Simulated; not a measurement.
# RbH4CN3: field gradients as cell or settings change, part 2 of 4

More tests of how the quadrupolar parameters of RbH4CN3 respond to changes of cell, atoms or settings. The cell is a COD entry. Its positions were relaxed in an earlier run. Planned: a check of algorithm with beta with accuracy; a check of chi_scale; a check of grid with total_charge; x and y stretched by -2 %, ions relaxed.

DFT, PBE, plane-wave PAW, default files, scalar-relativistic, as far as a step names no other. Earlier steps stand in the parts before.

## (3) A check on settings: scf.initial_density.chi_scale = 0.3

The input, input.yaml:

```yaml
crystal:
  lattice:
    - [6.93699, 0.0, 0.0]
    - [0.0, 7.00094, 0.0]
    - [0.0, 0.0, 7.50868]
  atoms:
    - { symbol: Rb, position: [0.0276572578, 0.25, 0.5751124561] }
    - { symbol: Rb, position: [0.4723427422, 0.75, 0.0751124561] }
    - { symbol: Rb, position: [0.5276572578, 0.25, 0.9248875439] }
    - { symbol: Rb, position: [0.9723427422, 0.75, 0.4248875439] }
    - { symbol: H, position: [0.4474043811, 0.1252876502, 0.5614746329] }
    - { symbol: H, position: [0.0525956189, 0.8747123498, 0.0614746329] }
    - { symbol: H, position: [0.9474043811, 0.3747123498, 0.9385253671] }
    - { symbol: H, position: [0.5525956189, 0.6252876502, 0.4385253671] }
    - { symbol: H, position: [0.5525956189, 0.8747123498, 0.4385253671] }
    - { symbol: H, position: [0.9474043811, 0.1252876502, 0.9385253671] }
    - { symbol: H, position: [0.0525956189, 0.6252876502, 0.0614746329] }
    - { symbol: H, position: [0.4474043811, 0.3747123498, 0.5614746329] }
    - { symbol: H, position: [0.7954807924, 0.0943116699, 0.2208411109] }
    - { symbol: H, position: [0.7045192076, 0.9056883301, 0.7208411109] }
    - { symbol: H, position: [0.2954807924, 0.4056883301, 0.2791588891] }
    - { symbol: H, position: [0.2045192076, 0.5943116699, 0.7791588891] }
    - { symbol: H, position: [0.2045192076, 0.9056883301, 0.7791588891] }
    - { symbol: H, position: [0.2954807924, 0.0943116699, 0.2791588891] }
    - { symbol: H, position: [0.7045192076, 0.5943116699, 0.7208411109] }
    - { symbol: H, position: [0.7954807924, 0.4056883301, 0.2208411109] }
    - { symbol: C, position: [0.3603948005, 0.75, 0.6219724577] }
    - { symbol: C, position: [0.1396051995, 0.25, 0.1219724577] }
    - { symbol: C, position: [0.8603948005, 0.75, 0.8780275423] }
    - { symbol: C, position: [0.6396051995, 0.25, 0.3780275423] }
    - { symbol: "N", position: [0.5138489021, 0.25, 0.5207559232] }
    - { symbol: "N", position: [0.9861510979, 0.75, 0.0207559232] }
    - { symbol: "N", position: [0.0138489021, 0.25, 0.9792440768] }
    - { symbol: "N", position: [0.4861510979, 0.75, 0.4792440768] }
    - { symbol: "N", position: [0.3043560665, 0.5765671609, 0.6798387787] }
    - { symbol: "N", position: [0.1956439335, 0.4234328391, 0.1798387787] }
    - { symbol: "N", position: [0.8043560665, 0.9234328391, 0.8201612213] }
    - { symbol: "N", position: [0.6956439335, 0.0765671609, 0.3201612213] }
    - { symbol: "N", position: [0.6956439335, 0.4234328391, 0.3201612213] }
    - { symbol: "N", position: [0.8043560665, 0.5765671609, 0.8201612213] }
    - { symbol: "N", position: [0.1956439335, 0.0765671609, 0.1798387787] }
    - { symbol: "N", position: [0.3043560665, 0.9234328391, 0.6798387787] }
kpoints:
  mp_grid: { grid: [3, 3, 3] }
scf:
  occupations: { method: fermi_dirac, width: 0.02 }
  initial_density: { chi_scale: 0.3 }
hamiltonian:
  xc: pbe
  pseudopotentials: { kind: paw }
output:
  forces: true
  stress: true
  populations: true
  efg:
    quadrupole_moments_barn: { Rb: 0.1335, H: 0.00285783, "N": 0.02044 }
    contact_densities: true
```

Started as:

```bash
dft run input.yaml --threads 1 --pin off --max-ram 3072MiB --backend cpu --events-out ev --progress --plain --runs-dir out
```

Output:

```text
Warning: RAYON_NUM_THREADS=1 ignored (pool sized by the plan → 1); use --threads N
Rb: output.efg is read without spin–orbit coupling, which moves field gradients at and beside such atoms by some per cent and up to a factor of two; PAW files take it under magnetization.noncollinear and magnetization.spin_orbit
Engine: dft, aarch64-unknown-linux-gnu
Pseudopotentials: kind: paw
Pseudopotential: Rb, paw, valence charge 9, recommended cutoff 420 eV (normal), Rb.paw
Pseudopotential: H, paw, valence charge 1, recommended cutoff 420 eV (normal), H.paw
Pseudopotential: C, paw, valence charge 4, recommended cutoff 420 eV (normal), C.paw
Pseudopotential: N, paw, valence charge 5, recommended cutoff 420 eV (normal), N.paw
Functional definition: PBE
  parameter kappa = 0.804
  parameter beta = 0.06672455060314922
  exchange = pbe_x(kappa = kappa, mu = beta*pi^2/3)
  correlation = pbe_c(beta = beta)
Crystal: 36 atoms, lattice volume = 364.662 Å³
Basis set: ecut = 420 eV, 7121 PW (Γ), exchange–correlation on 96×96×108 points (8 copies of the dense FFT grid, shifted against one another)
Bands: 100, of which v1, the nominal top of the filled ones, is band 64 counted from 1 (63 counted from 0)
Symmetry: 8 space group operations
Space group: Pnma (ITA 62), of the structure as read, at distance tolerance 7.1e-5 Å
k-points: 8 of 27
Non-local potential: Rb, projectors of the file, l = 0: 3, l = 1: 2, l = 2: 2
Non-local potential: H, projectors of the file, l = 0: 2, l = 1: 1
Non-local potential: C, projectors of the file, l = 0: 2, l = 1: 2, l = 2: 1
Non-local potential: N, projectors of the file, l = 0: 2, l = 1: 2, l = 2: 1
PAW form: soft (Blöchl's): semilocal exchange-correlation on the pseudo side does not see the compensation charge
PAW one-centre angular grid: Rb, 110 points (default); XC on 64 Gauss nodes
PAW one-centre angular grid: H, 110 points (default); XC on 64 Gauss nodes
PAW one-centre angular grid: C, 110 points (default); XC on 64 Gauss nodes
PAW one-centre angular grid: N, 110 points (default); XC on 64 Gauss nodes
Initial density: superposition of atomic densities (chi_scale 0.3, normalization cell, long waves kept (reshape's long-wave potential 0.05 eV rms))
Initial wavefunctions: pseudopotential atomic-orbital guess
Functional: x = pbe(κ = 0.804, μ = 0.2195149727645171), c = pbe(β = 0.06672455060314922)
SCF iter   1: F=—  HF=-19015.082734 eV  |F-HF|=—  |Δ(HF+E_count)|=         —  Δρ=1.71e-1  dr2=3.09e2  ethr=3.10e-3  ⟨swp⟩=9.5  Hψ=4817  notcnv=0  defer=75
preconditioner: auto → Kerker (q_TF=auto, 2.291 Å⁻¹)  [metal: Δε(μ)=0.008 eV  Ē_g=10.110 eV  σ=0.020 eV  W_gap=0.10  n_scr=80 (ndim 8)  ℏωp=19.1 eV  f_vac=0.000  D(μ)=15.79/eV (n_scr^D=130)]
SCF iter   2: F=—  HF=-18972.534259 eV  |F-HF|=—  |Δ(HF+E_count)|=    4.25e1  Δρ=7.55e-2  dr2=7.17e1  ethr=3.10e-3  ⟨swp⟩=5.0  Hψ=1670  notcnv=0  defer=217
preconditioner: auto → Resta (q_TF=auto, 2.291 Å⁻¹)  ε∞=3.3  [insulator: Δε(μ)=0.955 eV  Ē_g=14.021 eV  σ=0.020 eV  W_gap=1.00  n_scr=80 (ndim 8)  ℏωp=21.3 eV  f_vac=0.001  D(μ)=0.00/eV (n_scr^D=0)  ε∞_Penn≈3.3]
SCF iter   3: F=—  HF=-18952.163276 eV  |F-HF|=—  |Δ(HF+E_count)|=    2.04e1  Δρ=3.55e-2  dr2=1.56e1  ethr=3.10e-3  ⟨swp⟩=5.2  Hψ=1797  notcnv=0  defer=238
SCF iter   4: F=—  HF=-18947.528787 eV  |F-HF|=—  |Δ(HF+E_count)|=    4.63e0  Δρ=1.86e-2  dr2=4.24e0  ethr=3.10e-3  ⟨swp⟩=4.6  Hψ=1837  notcnv=0  defer=246
SCF iter   5: F=—  HF=-18945.911226 eV  |F-HF|=—  |Δ(HF+E_count)|=    1.62e0  Δρ=5.28e-3  dr2=2.32e-1  ethr=3.10e-3  ⟨swp⟩=5.1  Hψ=1128  notcnv=0  defer=247
SCF iter   6: F=—  HF=-18945.900421 eV  |F-HF|=—  |Δ(HF+E_count)|=   1.08e-2  Δρ=2.19e-3  dr2=4.64e-2  ethr=1.81e-4  ⟨swp⟩=3.8  Hψ=1202  notcnv=0  defer=247
SCF iter   7: F=—  HF=-18945.892540 eV  |F-HF|=—  |Δ(HF+E_count)|=   7.88e-3  Δρ=9.75e-4  dr2=7.51e-3  ethr=3.63e-5  ⟨swp⟩=3.8  Hψ=1016  notcnv=0  defer=247
SCF iter   8: F=—  HF=-18945.890752 eV  |F-HF|=—  |Δ(HF+E_count)|=   1.79e-3  Δρ=3.36e-4  dr2=1.03e-3  ethr=5.87e-6  ⟨swp⟩=2.5  Hψ=1014  notcnv=0  defer=247
SCF iter   9: F=—  HF=-18945.890452 eV  |F-HF|=—  |Δ(HF+E_count)|=   3.00e-4  Δρ=5.66e-5  dr2=2.86e-5  ethr=8.06e-7  ⟨swp⟩=2.0  Hψ=932  notcnv=0  defer=247
SCF iter  10: F=—  HF=-18945.890403 eV  |F-HF|=—  |Δ(HF+E_count)|=   4.87e-5  Δρ=1.03e-5  dr2=3.81e-7  ethr=2.24e-8  ⟨swp⟩=2.0  Hψ=1312  notcnv=0  defer=247
SCF iter  11: F=-18945.890403 eV  HF=-18945.890403 eV  |F-HF|=1.26e-8  |Δ(HF+E_count)|=   1.97e-7  Δρ=2.56e-6  dr2=2.31e-8  ethr=7.81e-11  ⟨swp⟩=19.9  Hψ=7033  notcnv=0
SCF 1 converged in 11 iterations: F = -18945.890403 eV  dr2 = 2.31e-8
SCF converged after 11 iterations
Free energy (F): -18945.890403 eV
Harris-Foulkes:  -18945.890403 eV  (|F-HF|=1.26e-8)
Internal energy: -18945.890403 eV  (E = F + TS)
E sigma→0 (E₀):  -18945.890403 eV
Fermi energy:    5.891594 eV
--- Per-component energies (eV) ---
[... 14 lines left out ...]
--- Forces (eV/Å), atoms counted from 1 ---
  atom   1  Rb    -0.00528854     0.00000000    -0.00068413
  atom   2  Rb     0.00528854     0.00000000    -0.00068413
  atom   3  Rb    -0.00528854    -0.00000000     0.00068413
  atom   4  Rb     0.00528854    -0.00000000     0.00068413
  atom   5  H      0.00713242     0.00482538    -0.00563217
  atom   6  H     -0.00713242    -0.00482538    -0.00563217
  atom   7  H      0.00713242    -0.00482538     0.00563217
  atom   8  H     -0.00713242     0.00482538     0.00563217
  atom   9  H     -0.00713242    -0.00482538     0.00563217
  atom  10  H      0.00713242     0.00482538     0.00563217
  atom  11  H     -0.00713242     0.00482538    -0.00563217
  atom  12  H      0.00713242    -0.00482538    -0.00563217
  atom  13  H      0.00521040     0.00153390    -0.00534556
  atom  14  H     -0.00521040    -0.00153390    -0.00534556
  atom  15  H      0.00521040    -0.00153390     0.00534556
  atom  16  H     -0.00521040     0.00153390     0.00534556
  atom  17  H     -0.00521040    -0.00153390     0.00534556
  atom  18  H      0.00521040     0.00153390     0.00534556
  atom  19  H     -0.00521040     0.00153390    -0.00534556
  atom  20  H      0.00521040    -0.00153390    -0.00534556
  atom  21  C     -0.00359583     0.00000000     0.01369306
  atom  22  C      0.00359583    -0.00000000     0.01369306
  atom  23  C     -0.00359583     0.00000000    -0.01369306
  atom  24  C      0.00359583    -0.00000000    -0.01369306
  atom  25  N     -0.01272578    -0.00000000     0.00360728
  atom  26  N      0.01272578     0.00000000     0.00360728
  atom  27  N     -0.01272578    -0.00000000    -0.00360728
  atom  28  N      0.01272578     0.00000000    -0.00360728
  atom  29  N      0.00772380     0.00222759    -0.01133189
  atom  30  N     -0.00772380    -0.00222759    -0.01133189
  atom  31  N      0.00772380    -0.00222759     0.01133189
  atom  32  N     -0.00772380     0.00222759     0.01133189
  atom  33  N     -0.00772380    -0.00222759     0.01133189
  atom  34  N      0.00772380     0.00222759     0.01133189
  atom  35  N     -0.00772380     0.00222759    -0.01133189
  atom  36  N      0.00772380    -0.00222759    -0.01133189
  max |Σ_I F_I| component: 4.34e-18 eV/Å
--- Stress (GPa, compression-positive) ---
        1.614272       0.000000       0.000000
        0.000000       1.969066       0.000000
        0.000000       0.000000       1.516845
  P = ⅓ Tr σ = 1.7001 GPa (17.001 kbar)
--- PAW observables at the nuclei: V_zz in 10²¹ V/m², potentials from the cell's mean, atoms counted from 1 ---
  atom   1  Rb V_zz =    -1.609679   η = 0.3996   by run symmetry: allowed   C_q = -5.1961 MHz
            electrostatic potential = -5303.583689 V   contact ρ = 361969.631278 e/Å³
  atom   2  Rb V_zz =    -1.609679   η = 0.3996   by run symmetry: allowed   C_q = -5.1961 MHz
            electrostatic potential = -5303.583689 V   contact ρ = 361969.631278 e/Å³
  atom   3  Rb V_zz =    -1.609679   η = 0.3996   by run symmetry: allowed   C_q = -5.1961 MHz
            electrostatic potential = -5303.583689 V   contact ρ = 361969.631278 e/Å³
  atom   4  Rb V_zz =    -1.609679   η = 0.3996   by run symmetry: allowed   C_q = -5.1961 MHz
            electrostatic potential = -5303.583689 V   contact ρ = 361969.631278 e/Å³
  atom   5  H  V_zz =    +2.775146   η = 0.2028   by run symmetry: allowed   C_q = +0.1918 MHz
            electrostatic potential = -37.565326 V   contact ρ = 2.990289 e/Å³
  atom   6  H  V_zz =    +2.775146   η = 0.2028   by run symmetry: allowed   C_q = +0.1918 MHz
            electrostatic potential = -37.565326 V   contact ρ = 2.990289 e/Å³
  atom   7  H  V_zz =    +2.775146   η = 0.2028   by run symmetry: allowed   C_q = +0.1918 MHz
            electrostatic potential = -37.565326 V   contact ρ = 2.990289 e/Å³
  atom   8  H  V_zz =    +2.775146   η = 0.2028   by run symmetry: allowed   C_q = +0.1918 MHz
            electrostatic potential = -37.565326 V   contact ρ = 2.990289 e/Å³
  atom   9  H  V_zz =    +2.775146   η = 0.2028   by run symmetry: allowed   C_q = +0.1918 MHz
            electrostatic potential = -37.565326 V   contact ρ = 2.990289 e/Å³
  atom  10  H  V_zz =    +2.775146   η = 0.2028   by run symmetry: allowed   C_q = +0.1918 MHz
            electrostatic potential = -37.565326 V   contact ρ = 2.990289 e/Å³
  atom  11  H  V_zz =    +2.775146   η = 0.2028   by run symmetry: allowed   C_q = +0.1918 MHz
            electrostatic potential = -37.565326 V   contact ρ = 2.990289 e/Å³
  atom  12  H  V_zz =    +2.775146   η = 0.2028   by run symmetry: allowed   C_q = +0.1918 MHz
            electrostatic potential = -37.565326 V   contact ρ = 2.990289 e/Å³
  atom  13  H  V_zz =    +3.542169   η = 0.0884   by run symmetry: allowed   C_q = +0.2448 MHz
            electrostatic potential = -38.449425 V   contact ρ = 3.221280 e/Å³
  atom  14  H  V_zz =    +3.542169   η = 0.0884   by run symmetry: allowed   C_q = +0.2448 MHz
            electrostatic potential = -38.449425 V   contact ρ = 3.221280 e/Å³
  atom  15  H  V_zz =    +3.542169   η = 0.0884   by run symmetry: allowed   C_q = +0.2448 MHz
            electrostatic potential = -38.449425 V   contact ρ = 3.221280 e/Å³
  atom  16  H  V_zz =    +3.542169   η = 0.0884   by run symmetry: allowed   C_q = +0.2448 MHz
            electrostatic potential = -38.449425 V   contact ρ = 3.221280 e/Å³
  atom  17  H  V_zz =    +3.542169   η = 0.0884   by run symmetry: allowed   C_q = +0.2448 MHz
            electrostatic potential = -38.449425 V   contact ρ = 3.221280 e/Å³
  atom  18  H  V_zz =    +3.542169   η = 0.0884   by run symmetry: allowed   C_q = +0.2448 MHz
            electrostatic potential = -38.449425 V   contact ρ = 3.221280 e/Å³
  atom  19  H  V_zz =    +3.542169   η = 0.0884   by run symmetry: allowed   C_q = +0.2448 MHz
            electrostatic potential = -38.449425 V   contact ρ = 3.221280 e/Å³
  atom  20  H  V_zz =    +3.542169   η = 0.0884   by run symmetry: allowed   C_q = +0.2448 MHz
            electrostatic potential = -38.449425 V   contact ρ = 3.221280 e/Å³
  atom  21  C  V_zz =    +2.560544   η = 0.5425   by run symmetry: allowed
            electrostatic potential = -409.419380 V   contact ρ = 867.249091 e/Å³
  atom  22  C  V_zz =    +2.560544   η = 0.5425   by run symmetry: allowed
            electrostatic potential = -409.419380 V   contact ρ = 867.249091 e/Å³
  atom  23  C  V_zz =    +2.560544   η = 0.5425   by run symmetry: allowed
            electrostatic potential = -409.419380 V   contact ρ = 867.249091 e/Å³
  atom  24  C  V_zz =    +2.560544   η = 0.5425   by run symmetry: allowed
            electrostatic potential = -409.419380 V   contact ρ = 867.249091 e/Å³
  atom  25  N  V_zz =    -7.469188   η = 0.3435   by run symmetry: allowed   C_q = -3.6915 MHz
            electrostatic potential = -510.389440 V   contact ρ = 1410.822840 e/Å³
  atom  26  N  V_zz =    -7.469188   η = 0.3435   by run symmetry: allowed   C_q = -3.6915 MHz
            electrostatic potential = -510.389440 V   contact ρ = 1410.822840 e/Å³
  atom  27  N  V_zz =    -7.469188   η = 0.3435   by run symmetry: allowed   C_q = -3.6915 MHz
            electrostatic potential = -510.389440 V   contact ρ = 1410.822840 e/Å³
  atom  28  N  V_zz =    -7.469188   η = 0.3435   by run symmetry: allowed   C_q = -3.6915 MHz
            electrostatic potential = -510.389440 V   contact ρ = 1410.822840 e/Å³
  atom  29  N  V_zz =    +5.904693   η = 0.0642   by run symmetry: allowed   C_q = +2.9183 MHz
            electrostatic potential = -511.487684 V   contact ρ = 1413.461298 e/Å³
  atom  30  N  V_zz =    +5.904693   η = 0.0642   by run symmetry: allowed   C_q = +2.9183 MHz
            electrostatic potential = -511.487684 V   contact ρ = 1413.461298 e/Å³
  atom  31  N  V_zz =    +5.904693   η = 0.0642   by run symmetry: allowed   C_q = +2.9183 MHz
            electrostatic potential = -511.487684 V   contact ρ = 1413.461298 e/Å³
  atom  32  N  V_zz =    +5.904693   η = 0.0642   by run symmetry: allowed   C_q = +2.9183 MHz
            electrostatic potential = -511.487684 V   contact ρ = 1413.461298 e/Å³
  atom  33  N  V_zz =    +5.904693   η = 0.0642   by run symmetry: allowed   C_q = +2.9183 MHz
            electrostatic potential = -511.487684 V   contact ρ = 1413.461298 e/Å³
  atom  34  N  V_zz =    +5.904693   η = 0.0642   by run symmetry: allowed   C_q = +2.9183 MHz
            electrostatic potential = -511.487684 V   contact ρ = 1413.461298 e/Å³
  atom  35  N  V_zz =    +5.904693   η = 0.0642   by run symmetry: allowed   C_q = +2.9183 MHz
            electrostatic potential = -511.487684 V   contact ρ = 1413.461298 e/Å³
  atom  36  N  V_zz =    +5.904693   η = 0.0642   by run symmetry: allowed   C_q = +2.9183 MHz
            electrostatic potential = -511.487684 V   contact ρ = 1413.461298 e/Å³
--- Band table (eV; the first three rows and the last of 8) ---
[... 4 lines left out ...]
--- Löwdin populations: 36 sites ---
  site symbol       q [e]
     0     Rb      8.1359
     1     Rb      8.1359
     2     Rb      8.1359
     3     Rb      8.1359
     4      H      0.7251
     5      H      0.7251
     6      H      0.7251
     7      H      0.7251
     8      H      0.7251
     9      H      0.7251
    10      H      0.7251
    11      H      0.7251
    12      H      0.7470
    13      H      0.7470
    14      H      0.7470
    15      H      0.7470
    16      H      0.7470
    17      H      0.7470
    18      H      0.7470
    19      H      0.7470
    20      C      3.6724
    21      C      3.6724
    22      C      3.6724
    23      C      3.6724
    24      N      5.5448
    25      N      5.5448
    26      N      5.5448
    27      N      5.5448
    28      N      5.6987
    29      N      5.6987
    30      N      5.6987
    31      N      5.6987
    32      N      5.6987
    33      N      5.6987
    34      N      5.6987
    35      N      5.6987
  spilling = 0.009538 (of n_electrons = 128.000000)
```

Wall time 44 s (1 thread of an Arm CPU, shared host); peak memory 0.74 GiB.

At the end: gap on the mesh 3.97 eV, largest force 0.014 eV/Å, pressure 1.7 GPa.

Beside the values of step 1 (V_zz in 10²¹ V/m²):

```
site          atoms  V_zz, PBE relaxed  V_zz, chi_scale 0.3  η, PBE relaxed  η, chi_scale 0.3
  Rb     1, 2, 3, …              -1.61                -1.61            0.40              0.40
  H5     5, 6, 7, …               2.78                 2.78            0.20              0.20
 H13  13, 14, 15, …               3.54                 3.54            0.09              0.09
   C  21, 22, 23, …               2.56                 2.56            0.54              0.54
 N25  25, 26, 27, …              -7.47                -7.47            0.34              0.34
 N29  29, 30, 31, …               5.90                 5.90            0.06              0.06
```

The sizes of the gradients above 0.15 moved by less than 0.1 % at any site. The free energy stayed within 0.1 meV/atom.

(Continued in part 3 of 4.)
